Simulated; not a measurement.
# CoO (Fm-3m): which electronic and magnetic state is lowest

Which start takes CoO (Fm-3m) lowest in energy?

Method: DFT LDA, scalar-relativistic, plane waves, PAW.

1 further run of the same task is left out (it didn't finish).

## Step 1: Starting point

Symmetry: Fm-3m, No. 225, cubic system. Conventional cell: a = 4.263 Å, b = 4.263 Å, c = 4.263 Å, α = 90.00°, β = 90.00°, γ = 90.00°. Co (site symmetry m-3m) has 6 O at 2.13 Å as nearest neighbours. O (site symmetry m-3m) is surrounded by 6 Co at 2.13 Å.

Coordinates:

```cif
data_structure
_symmetry_space_group_name_H-M 'Fm-3m'
_symmetry_Int_Tables_number 225
_cell_length_a 4.2630
_cell_length_b 4.2630
_cell_length_c 4.2630
_cell_angle_alpha 90.000
_cell_angle_beta 90.000
_cell_angle_gamma 90.000
_cell_volume 77.47
loop_
_atom_site_label
_atom_site_type_symbol
_atom_site_symmetry_multiplicity
_atom_site_Wyckoff_symbol
_atom_site_fract_x
_atom_site_fract_y
_atom_site_fract_z
_atom_site_occupancy
Co1 Co 4 a 0.00000 0.00000 0.00000 1
O1 O 4 b 0.50000 0.00000 0.00000 1
```

The cell is the deposited one, not relaxed. An earlier run on this cell at LDA gave -18.98 GPa at 9.684 Å³/atom (14×14×14 mesh), no gap, moments in the atoms' spheres Co 2.45; O 0.35 μB. The cell is stretched at this level.

## Step 2: No spin polarisation

input.yaml

```yaml
crystal:
  lattice:
    - [0.0, 2.1315016559, 2.1315016559]
    - [2.1315016559, 0.0, 2.1315016559]
    - [2.1315016559, 2.1315016559, 0.0]
  atoms:
    - { symbol: Co, position: [0.0, 0.0, 0.0] }
    - { symbol: O, position: [0.5, 0.5, 0.5] }
basis:
  ecutwfc: 420
  ecutrho_ratio: 4
kpoints:
  mp_grid: { grid: [14, 14, 14] }
hamiltonian:
  xc: lda
scf:
  occupations: { method: gaussian, width: 0.05 }
output:
  forces: true
  stress: true
  eigenvalues: true
```

Started as:

```sh
$ dft run input.yaml --threads 4 --pin off --max-ram 9216MiB --backend cpu --events-out ev --progress --plain --runs-dir out
```

What it wrote, shortened:

```text
Warning: RAYON_NUM_THREADS=4 ignored (pool sized by the plan → 4); use --threads N
[...]
Pseudopotentials: kind: paw
Pseudopotential: Co, paw, valence charge 17, recommended cutoff 420 eV (normal), Co.paw
Pseudopotential: O, paw, valence charge 6, recommended cutoff 420 eV (normal), O.paw
Functional definition: SPW92
[...]
Crystal: 2 atoms, lattice volume = 19.368 Å³
Basis set: ecut = 420 eV, 339 PW (Γ)
Bands: 16, of which v1, the nominal top of the filled ones, is band 12 counted from 1 (11 counted from 0)
Symmetry: 48 space group operations
Space group: Fm-3m (ITA 225), of the structure as read, at distance tolerance 2.7e-5 Å
k-points: 104 of 2744
[...]
SCF iter   1: F=—  HF=-5615.899229 eV  |F-HF|=—  |Δ(HF+E_count)|=         —  Δρ=2.60e-2  dr2=1.14e-1  ethr=1.77e-3  ⟨swp⟩=5.1  Hψ=7138  notcnv=0
[...]
SCF iter   6: F=-5615.873743 eV  HF=-5615.873743 eV  |F-HF|=4.67e-9  |Δ(HF+E_count)|=   3.48e-8  Δρ=7.72e-6  dr2=6.41e-9  ethr=3.29e-10  ⟨swp⟩=6.2  Hψ=7552  notcnv=0
[...]
SCF converged after 6 iterations
Free energy (F): -5615.873743 eV
[...]
E sigma→0 (E₀):  -5615.869288 eV
Entropy (-TS):   -0.008911 eV (-4.455 meV/atom)
Fermi energy:    13.149051 eV
[...]
--- Forces (eV/Å), atoms counted from 1 ---
  atom   1  Co    -0.00000000     0.00000000    -0.00000000
  atom   2  O      0.00000000     0.00000000     0.00000000
[...]
--- Stress (GPa, compression-positive) ---
      -35.675437       0.000000       0.000000
        0.000000     -35.675437       0.000000
        0.000000       0.000000     -35.675437
  P = ⅓ Tr σ = -35.6754 GPa (-356.754 kbar)
--- Band table (eV; the first three rows and the last of 104) ---
  k-point 0: bands = ["-80.5708", "-44.2791", "-44.2791", "-44.2791", "-6.8821", "9.8392", "9.8392", "9.8392", "11.8912", "11.8912", "11.8912", "12.0643", "12.0643", "14.4491", "30.0580", "31.6752"]
[...]
```

It took 0.61 s on 4 threads of Arm Neoverse V2, shared host; peak memory 0.3 GiB.

In short: volume 9.684 Å³/atom, pressure -35.68 GPa, a metal on this mesh.

## Step 3: Antiferromagnetic, doubled cell, propagation vector (0, 0, 1/2)

input.yaml

```yaml
crystal:
  lattice:
    - [0.0, 2.1315016559, 2.1315016559]
    - [2.1315016559, 0.0, 2.1315016559]
    - [4.2630033118, 4.2630033118, 0.0]
  atoms:
    - { symbol: Co, position: [0.0, 0.0, 0.0], spin: 3.0 }
    - { symbol: O, position: [0.5, 0.5, 0.25] }
    - { symbol: Co, position: [0.0, 0.0, 0.5], spin: -3.0 }
    - { symbol: O, position: [0.5, 0.5, 0.75] }
basis:
  ecutwfc: 420
  ecutrho_ratio: 4
kpoints:
  mp_grid: { grid: [14, 14, 7] }
hamiltonian:
  xc: lda
scf:
  occupations: { method: gaussian, width: 0.05 }
output:
  forces: true
  stress: true
  eigenvalues: true
  populations: true
  write_density: true
  write_potential: true
  elf: true
  volumetric_format: npy
magnetization:
  spin_polarized: true
```

Started as:

```sh
$ dft run input.yaml --threads 4 --pin off --max-ram 9216MiB --backend cpu --events-out ev --progress --plain --runs-dir out
```

What it wrote:

```text
Warning: RAYON_NUM_THREADS=4 ignored (pool sized by the plan → 4); use --threads N
Engine: dft, aarch64-unknown-linux-gnu
Pseudopotentials: kind: paw
Pseudopotential: Co, paw, valence charge 17, recommended cutoff 420 eV (normal), Co.paw
Pseudopotential: O, paw, valence charge 6, recommended cutoff 420 eV (normal), O.paw
Functional definition: SPW92
  exchange = slater_x
  correlation = pw_c
Crystal: 4 atoms, lattice volume = 38.736 Å³
Basis set: ecut = 420 eV, 707 PW (Γ)
Bands: 32, of which v1, the nominal top of the filled ones, is band 23 counted from 1 (22 counted from 0)
Symmetry: 12 space group operations
Space group: R-3m (ITA 166), of the structure as read, at distance tolerance 3.4e-5 Å
Magnetic group: BNS 166.102 (UNI 1332), of the structure as read, at distance tolerance 3.4e-5 Å
k-points: 144 of 1372
Non-local potential: Co, projectors of the file, l = 0: 3, l = 1: 2, l = 2: 3, l = 3: 1
Non-local potential: O, projectors of the file, l = 0: 2, l = 1: 2, l = 2: 1
PAW form: soft (Blöchl's): semilocal exchange-correlation on the pseudo side does not see the compensation charge
PAW frozen core: Co, regenerated for the run's functional, and the local potential with it (the file was generated under x = pbe(κ = 0.804, μ = 0.2195149727645171), c = pbe(β = 0.06672455060314922))
PAW frozen core: O, regenerated for the run's functional, and the local potential with it (the file was generated under x = pbe(κ = 0.804, μ = 0.2195149727645171), c = pbe(β = 0.06672455060314922))
PAW one-centre angular grid: Co, 590 points (default); XC on 64 Gauss nodes
PAW one-centre angular grid: O, 110 points (default); XC on 64 Gauss nodes
Initial density: superposition of atomic densities (chi_scale 0.1, normalization cell, long waves kept (reshape's long-wave potential 0.00 eV rms))
Starting moments: Σ|m| = 6 μB on 2 of 4 sites
Starting magnetic order: antiferromagnet; a translation exchanges its spin sublattices: spin-degenerate at every k-point
Initial wavefunctions: pseudopotential atomic-orbital guess
Functional: x = slater, c = lda
the translation (0, 0, 0.5) carries every atom to within crystal.symmetry.tolerance of an atom of its element with the starting moment reversed, but both spin channels are solved: the dense FFT box has an odd point count along it
SCF iter   1: F=—  HF=-11231.614737 eV  |F-HF|=—  |Δ(HF+E_count)|=         —  Δρ=1.12e-1 (↑1.12e-1 ↓1.12e-1)  dr2=1.15e1  dr2_m=1.04e0  M=0.000 μB ∫|m|=4.460 μB  β_m=0.30  ethr=3.10e-3  ⟨swp⟩=5.4  Hψ=33815  notcnv=0  defer=126
Mixer restart at iter 1: flushing history
preconditioner: auto → Kerker (q_TF=auto, 2.808 Å⁻¹)  [metal: Δε(μ)=0.002 eV  Ē_g=11.584 eV  σ=0.050 eV  W_gap=0.02  n_scr=16 (ndim 8)  ℏωp=32.7 eV  f_vac=0.000  D(μ)=12.68/eV (n_scr^D=324)]
spin=Collinear: Kerker preconditioning applied to the charge; magnetization (m = ρ↑ − ρ↓) channel mixes plain (no charge-response kernel on spin).
SCF iter   2: F=—  HF=-11232.332349 eV  |F-HF|=—  |Δ(HF+E_count)|=   7.18e-1  Δρ=4.03e-2 (↑4.03e-2 ↓4.03e-2)  dr2=1.39e0  dr2_m=1.81e-1  M=-0.000 μB ∫|m|=4.869 μB  β_m=0.36  ethr=3.10e-3  ⟨swp⟩=3.7  Hψ=20687  notcnv=0  defer=1016
SCF iter   3: F=—  HF=-11232.742524 eV  |F-HF|=—  |Δ(HF+E_count)|=   4.10e-1  Δρ=2.14e-2 (↑2.14e-2 ↓2.14e-2)  dr2=3.30e-1  dr2_m=4.90e-2  M=-0.000 μB ∫|m|=4.922 μB  β_m=0.60  ethr=3.02e-3  ⟨swp⟩=2.0  Hψ=12832  notcnv=0  defer=1006
SCF iter   4: F=—  HF=-11232.833252 eV  |F-HF|=—  |Δ(HF+E_count)|=   9.07e-2  Δρ=8.70e-3 (↑8.70e-3 ↓8.69e-3)  dr2=4.03e-2  dr2_m=2.21e-3  M=-0.000 μB ∫|m|=4.960 μB  β_m=0.80  ethr=7.18e-4  ⟨swp⟩=3.0  Hψ=15122  notcnv=0  defer=1006
SCF iter   5: F=—  HF=-11232.846028 eV  |F-HF|=—  |Δ(HF+E_count)|=   1.28e-2  Δρ=3.30e-3 (↑3.30e-3 ↓3.28e-3)  dr2=8.39e-3  dr2_m=8.98e-4  M=-0.000 μB ∫|m|=4.976 μB  β_m=0.87  ethr=8.77e-5  ⟨swp⟩=2.0  Hψ=19572  notcnv=0  defer=1000
SCF iter   6: F=—  HF=-11232.845196 eV  |F-HF|=—  |Δ(HF+E_count)|=   8.32e-4  Δρ=8.67e-4 (↑8.67e-4 ↓8.26e-4)  dr2=4.26e-4  dr2_m=7.75e-6  M=-0.001 μB ∫|m|=4.967 μB  β_m=0.75  ethr=1.82e-5  ⟨swp⟩=2.0  Hψ=14345  notcnv=0  defer=1000
SCF iter   7: F=—  HF=-11232.844992 eV  |F-HF|=—  |Δ(HF+E_count)|=   2.04e-4  Δρ=3.38e-4 (↑3.38e-4 ↓2.39e-4)  dr2=6.86e-5  dr2_m=4.03e-6  M=0.001 μB ∫|m|=4.965 μB  β_m=0.88  ethr=9.25e-7  ⟨swp⟩=2.0  Hψ=16535  notcnv=0  defer=1000
SCF iter   8: F=—  HF=-11232.845008 eV  |F-HF|=—  |Δ(HF+E_count)|=   1.57e-5  Δρ=3.14e-4 (↑2.66e-4 ↓3.14e-4)  dr2=6.35e-5  dr2_m=5.73e-6  M=-0.002 μB ∫|m|=4.965 μB  β_m=0.72  ethr=1.49e-7  ⟨swp⟩=2.0  Hψ=15707  notcnv=0  defer=1000
SCF iter   9: F=—  HF=-11232.845003 eV  |F-HF|=—  |Δ(HF+E_count)|=   4.81e-6  Δρ=7.48e-5 (↑7.48e-5 ↓6.38e-5)  dr2=4.39e-6  dr2_m=1.20e-7  M=0.001 μB ∫|m|=4.965 μB  β_m=0.67  ethr=1.38e-7  ⟨swp⟩=2.4  Hψ=13399  notcnv=0  defer=1000
SCF iter  10: F=—  HF=-11232.845003 eV  |F-HF|=—  |Δ(HF+E_count)|=   6.29e-7  Δρ=2.64e-5 (↑2.64e-5 ↓1.48e-5)  dr2=3.49e-7  dr2_m=3.64e-8  M=0.000 μB ∫|m|=4.965 μB  β_m=0.78  ethr=9.54e-9  ⟨swp⟩=2.3  Hψ=13601  notcnv=0  defer=1000
SCF iter  11: F=—  HF=-11232.845004 eV  |F-HF|=—  |Δ(HF+E_count)|=   2.00e-7  Δρ=2.43e-5 (↑2.43e-5 ↓1.32e-5)  dr2=2.69e-7  dr2_m=6.37e-8  M=-0.000 μB ∫|m|=4.965 μB  β_m=0.88  ethr=7.58e-10  ⟨swp⟩=2.4  Hψ=12927  notcnv=0  defer=1000
SCF iter  12: F=—  HF=-11232.845004 eV  |F-HF|=—  |Δ(HF+E_count)|=   2.04e-8  Δρ=8.60e-6 (↑8.60e-6 ↓8.23e-6)  dr2=8.24e-8  dr2_m=6.80e-9  M=-0.000 μB ∫|m|=4.965 μB  β_m=0.87  ethr=5.85e-10  ⟨swp⟩=1.3  Hψ=9348  notcnv=0  defer=1000
SCF iter  13: F=—  HF=-11232.845004 eV  |F-HF|=—  |Δ(HF+E_count)|=   6.69e-9  Δρ=2.09e-6 (↑1.35e-6 ↓2.09e-6)  dr2=1.40e-9  dr2_m=4.61e-10  M=-0.000 μB ∫|m|=4.965 μB  β_m=0.94  ethr=1.79e-10  ⟨swp⟩=1.3  Hψ=9665  notcnv=0  defer=1000
SCF iter  14: F=—  HF=-11232.845004 eV  |F-HF|=—  |Δ(HF+E_count)|=  9.90e-10  Δρ=3.68e-6 (↑2.63e-6 ↓3.68e-6)  dr2=6.68e-9  dr2_m=1.80e-9  M=0.000 μB ∫|m|=4.965 μB  β_m=0.94  ethr=3.05e-12  ⟨swp⟩=2.3  Hψ=15433  notcnv=0  defer=1000
SCF iter  15: F=-11232.845004 eV  HF=-11232.845004 eV  |F-HF|=6.78e-8  |Δ(HF+E_count)|=   1.14e-9  Δρ=9.91e-6 (↑9.91e-6 ↓8.75e-6)  dr2=7.53e-8  dr2_m=1.49e-8  M=0.000 μB ∫|m|=4.965 μB  ethr=3.05e-12  ⟨swp⟩=10.4  Hψ=55917  notcnv=0
SCF 1 converged in 15 iterations: F = -11232.845004 eV  dr2 = 7.53e-8
SCF converged after 15 iterations
Magnetization: 0.0001 μB (23.0001 up, 22.9999 down)
Absolute magnetization: 4.9657 μB (∫|ρ↑−ρ↓|, with the PAW one-centre terms)
Spin contamination: 2.4616 ħ² per cell (⟨S²⟩ above its minimum at these occupations)
Per-site moments (μB) at R_I (Å): [(2.312451092773002, 0.8792444330587501), (1.6170655316485718e-6, 0.8792444330587501), (-2.3123473993627366, 0.8792444330587501), (1.6170655317336548e-6, 0.8792444330587501)]
Free energy (F): -11232.845004 eV
Harris-Foulkes:  -11232.845004 eV  (|F-HF|=6.78e-8)
Internal energy: -11232.833970 eV  (E = F + TS)
E sigma→0 (E₀):  -11232.839487 eV
Entropy (-TS):   -0.011034 eV (-2.758 meV/atom)
Fermi energy:    13.460781 eV
--- Per-component energies (eV) ---
  E_band       = -620.547285
  E_kinetic    = 1232.320843
  E_local      = -6881.705627  (includes V_loc(G=0)·N_el)
  E_nonlocal   = 1039.576864
  E_hartree    = 2815.232406
  E_xc         = -451.144965
  E_vxc        = -583.796256  (∫ρ·V_xc dr)
  E_paw        = -3204.023172  (= ΣΔE_a)
  E_vpaw       = -1057.411783  (= ΣTr[D̂ρ^β])
  E_aug_tail   = 0.004974  (compensation charges beyond the density's cutoff)
  E_ewald      = -5784.125638
  E_core_change = 1.030344  (= ΣΔE_core)
  E_smearing   = -0.011034  (= −TS)
  E_closure    = 0.000000  (closes the sum)
  Σ components = -11232.845004   (vs F -11232.845004, Δ=0.00e0)
--- Forces (eV/Å), atoms counted from 1 ---
  atom   1  Co     0.00000000     0.00000000     0.00000000
  atom   2  O     -0.00008356    -0.00008356     0.00008356
  atom   3  Co    -0.00000000     0.00000000     0.00000000
  atom   4  O      0.00008356     0.00008356    -0.00008356
  max |Σ_I F_I| component: 0.00e0 eV/Å
--- Stress (GPa, compression-positive) ---
      -22.031011       4.126301      -4.126301
        4.126301     -22.031011      -4.126301
       -4.126301      -4.126301     -22.031011
  P = ⅓ Tr σ = -22.0310 GPa (-220.310 kbar)
--- Band table (eV; the first three rows and the last of 288) ---
  k-point 0 ↑: bands = ["-82.3832", "-79.6452", "-46.0602", "-46.0602", "-46.0373", "-43.4004", "-43.4004", "-43.3872", "-6.4279", "-5.1211", "5.3959", "7.8902", "7.8902", "10.3800", "10.3800", "10.3839", "10.8364", "10.8364", "10.9525", "11.5270", "11.5270", "13.0017", "13.0017", "13.2464", "14.5537", "15.0743", "15.0743", "18.4783", "22.8412", "26.8077", "26.8077", "30.0192"]
  k-point 1 ↑: bands = ["-82.3832", "-79.6453", "-46.0602", "-46.0602", "-46.0373", "-43.4005", "-43.4005", "-43.3873", "-6.3724", "-5.1979", "5.5784", "7.9491", "7.9491", "9.8702", "10.0899", "10.0899", "10.8528", "10.8528", "11.0878", "11.8177", "11.8177", "12.9832", "12.9832", "13.1983", "14.9223", "14.9975", "14.9975", "18.4382", "22.9647", "27.0154", "27.0154", "29.0085"]
  k-point 2 ↑: bands = ["-82.3832", "-79.6452", "-46.0602", "-46.0602", "-46.0372", "-43.4005", "-43.4005", "-43.3874", "-6.2130", "-5.4046", "6.0989", "8.1160", "8.1160", "8.9127", "9.6005", "9.6005", "10.8832", "10.8832", "11.1823", "12.3092", "12.3092", "12.9405", "12.9405", "13.0851", "14.8040", "14.8040", "15.7737", "18.1991", "23.4413", "27.3618", "27.6119", "27.6119"]
  k-point 143 ↓: bands = ["-82.3805", "-79.6422", "-46.0830", "-46.0786", "-46.0326", "-43.4271", "-43.4219", "-43.3818", "-5.0317", "-5.0251", "6.6323", "6.6995", "7.3642", "7.5448", "8.0065", "8.1307", "11.2272", "11.4026", "11.4628", "12.0826", "12.3156", "13.2354", "13.4329", "13.4499", "14.5931", "14.8266", "21.6716", "21.8545", "22.1671", "22.4086", "23.3839", "23.6681"]
--- Löwdin populations: 4 sites ---
  site symbol       q [e]    m [muB]
     0     Co     15.9725     2.3465
     1      O      6.9042     0.0000
     2     Co     15.9726    -2.3464
     3      O      6.9042     0.0000
  spilling = 0.005359 (of n_electrons = 46.000000)
```

It took 10 s on 4 threads of Arm Neoverse V2, shared host; peak memory 0.57 GiB.

Read off: volume 9.684 Å³/atom, pressure -22.03 GPa, metallic, moments in the atoms' spheres Co 2.31, -2.31 μB.

Spin moments on the atoms, as numbers (put along z; the direction is arbitrary without spin–orbit coupling):

```
atom  x (μB)  y (μB)  z (μB)
 Co1    0.00    0.00    2.31
 Co3    0.00    0.00   -2.31
```

Density in a lattice plane of the grid's cell (edges 3.01 and 6.03 Å, at 0.000 of the third edge), which holds Co.

Ten even steps from '0' (0.13 e/Å³) to '9' (57.00 e/Å³):
```
441000000001
010000000000
000000000000
000000000000
000000000000
000000000000
000000000000
000000000001
410000000014
951000000015
441000000001
010000000000
000000000000
000000000000
000000000000
000000000000
000000000000
000000000001
410000000014
951000000015
```
Columns run along the first of these edges and rows up along the second, over one cell in 12 and 20 even steps from the bottom left corner. Atoms in the plane (fractional): Co at (0.00, 0.00), Co at (0.00, 0.50).

ELF in the same plane.

Ten even steps from ' ' (0.08) to '@' (0.98):
```
@@@@##--            ::**
==++==::..            ::
  ......                
                        
                        
                        
                  ......
==::            ..::==++
@@**::            --##@@
@@@@++..          ..++@@
@@@@##--            ::**
==++==::..            ::
  ......                
                        
                        
                        
                  ......
==::            ..::==++
@@**::            --##@@
@@@@++..          ..++@@
```
Columns run along the first of these edges and rows up along the second, over one cell in 12 and 20 even steps from the bottom left corner. Atoms in the plane (fractional): Co at (0.00, 0.00), Co at (0.00, 0.50).

Both are smooth fields of the valence electrons: close to the nuclei they are not physical.

Spin density (up less down) in a lattice plane of the grid's cell (edges 3.01 and 6.03 Å, at 0.000 of the third edge), which holds Co.

Ten even steps from ' ' (-9.29 e/Å³) to '@' (10.34 e/Å³):
```
****++================++
==++++==================
========================
========================
========================
========================
========================
========================
::==================--::
  ::==================::
::::--==================
========================
========================
========================
========================
========================
========================
====================++++
**++================++**
@@##++==============++##
```
Columns run along the first of these edges and rows up along the second, over one cell in 12 and 20 even steps from the bottom left corner. Atoms in the plane (fractional): Co at (0.00, 0.00), Co at (0.00, 0.50).

The highest ELF values outside the cores: 0.82 in the shell around O, 0.6 Å from O.

ELF in the plane through atom 1 (Co) and two of its nearest O neighbours, 7.2 Å on a side, that atom in the middle and its first bond to the right.

Ten even steps from '0' (0.09) to '9' (0.98):
```
0025777510012100157775100
0000000000000000000000000
4100121001577751001210014
7203897203775773027983027
7203898204763684028983027
6101343102678862013431015
1000000000133210000000001
0013665300000000035663100
1037777720257520278777301
2058526730399930376258502
1037778720257520277777301
0013665300000000035663100
1000000000123310000000001
5101343102688762013431016
7203898204863674028983027
7203897203775773027983027
4100121001577751001210014
0000000000000000000000000
0015777510012100157775200
```
Atoms in the plane (Å from the middle): O (0.0, 2.1), O (-2.1, 0.0), Co (-2.1, 2.1), O (2.1, 0.0), Co (2.1, 2.1), O (0.0, -2.1), Co (0.0, 0.0), Co (-2.1, -2.1), Co (2.1, -2.1).

## Step 4: Antiferromagnetic, doubled cell, propagation vector (0, 1/2, 1/2)

input.yaml

```yaml
crystal:
  lattice:
    - [0.0, 2.1315016559, 2.1315016559]
    - [4.2630033118, 2.1315016559, 2.1315016559]
    - [4.2630033118, 4.2630033118, 0.0]
  atoms:
    - { symbol: Co, position: [0.0, 0.0, 0.0], spin: 3.0 }
    - { symbol: O, position: [0.5, 0.5, 0.0] }
    - { symbol: Co, position: [0.0, 0.0, 0.5], spin: -3.0 }
    - { symbol: O, position: [0.5, 0.5, 0.5] }
basis:
  ecutwfc: 420
  ecutrho_ratio: 4
kpoints:
  mp_grid: { grid: [14, 14, 7] }
hamiltonian:
  xc: lda
scf:
  occupations: { method: gaussian, width: 0.05 }
output:
  forces: true
  stress: true
  eigenvalues: true
  populations: true
magnetization:
  spin_polarized: true
```

Started as:

```sh
$ dft run input.yaml --threads 4 --pin off --max-ram 9216MiB --backend cpu --events-out ev --progress --plain --runs-dir out
```

What it wrote, shortened:

```text
Warning: RAYON_NUM_THREADS=4 ignored (pool sized by the plan → 4); use --threads N
[...]
Pseudopotentials: kind: paw
Pseudopotential: Co, paw, valence charge 17, recommended cutoff 420 eV (normal), Co.paw
Pseudopotential: O, paw, valence charge 6, recommended cutoff 420 eV (normal), O.paw
Functional definition: SPW92
[...]
Crystal: 4 atoms, lattice volume = 38.736 Å³
Basis set: ecut = 420 eV, 727 PW (Γ), FFT grids on a1, a2−a3, −a1+a2
Bands: 32, of which v1, the nominal top of the filled ones, is band 23 counted from 1 (22 counted from 0)
Symmetry: 16 space group operations
Space group: P4/mmm (ITA 123), of the structure as read, at distance tolerance 3.4e-5 Å
Magnetic group: BNS 123.350 (UNI 1010), of the structure as read, at distance tolerance 3.4e-5 Å
k-points: 144 of 1372
[...]
Starting moments: Σ|m| = 6 μB on 2 of 4 sites
Starting magnetic order: antiferromagnet; a translation exchanges its spin sublattices: spin-degenerate at every k-point
[...]
WARN: an SCF from ferromagnetic starting moments (-3.00, 0.00, -3.00, 0.00 Bohr magnetons, atom by atom) was not made, by what the run has read of turns of its moments that order reads lower: the deck asks for what bars it, or types moments that do (magnetization.spin_polarized, in the [...]
Per-site moments (μB) at R_I (Å): [(2.1911327042317894, 0.8792444330587501), (-0.10290219279680098, 0.8792444330587501), (-2.1911327042317894, 0.8792444330587501), (0.10290219279680098, 0.8792444330587501)]
Free energy (F): -11232.342207 eV
[...]
E sigma→0 (E₀):  -11232.335463 eV
Entropy (-TS):   -0.013487 eV (-3.372 meV/atom)
Fermi energy:    13.452564 eV
[...]
--- Forces (eV/Å), atoms counted from 1 ---
  atom   1  Co     0.00000000    -0.00000000    -0.00000000
  atom   2  O      0.00000000    -0.00000000     0.00000000
  atom   3  Co     0.00000000     0.00000000    -0.00000000
  atom   4  O      0.00000000     0.00000000     0.00000000
[...]
--- Stress (GPa, compression-positive) ---
      -18.129789      -0.000000       0.000000
       -0.000000     -23.001581       0.000000
        0.000000      -0.000000     -23.001581
  P = ⅓ Tr σ = -21.3777 GPa (-213.777 kbar)
--- Band table (eV; the first three rows and the last of 288) ---
[...]
--- Löwdin populations: 4 sites ---
  site symbol       q [e]    m [muB]
     0     Co     15.9859     2.2451
     1      O      6.8917    -0.1300
     2     Co     15.9859    -2.2451
     3      O      6.8917     0.1300
  spilling = 0.005324 (of n_electrons = 46.000000)
```

Caution: the run may have ended on a state that is not the lowest.

Run time: 5.8 s. Hardware: 4 threads of Arm Neoverse V2, shared host; peak memory 0.55 GiB.

Result: volume 9.684 Å³/atom, pressure -21.38 GPa, metallic, moments in the atoms' spheres Co 2.19, -2.19; O -0.10, 0.10 μB.

Spin moments on the atoms, as numbers (put along z; the direction is arbitrary without spin–orbit coupling):

```
atom  x (μB)  y (μB)  z (μB)
 Co1    0.00    0.00    2.19
  O2    0.00    0.00   -0.10
 Co3    0.00    0.00   -2.19
  O4    0.00    0.00    0.10
```

(Continued in part 2 of 2.)
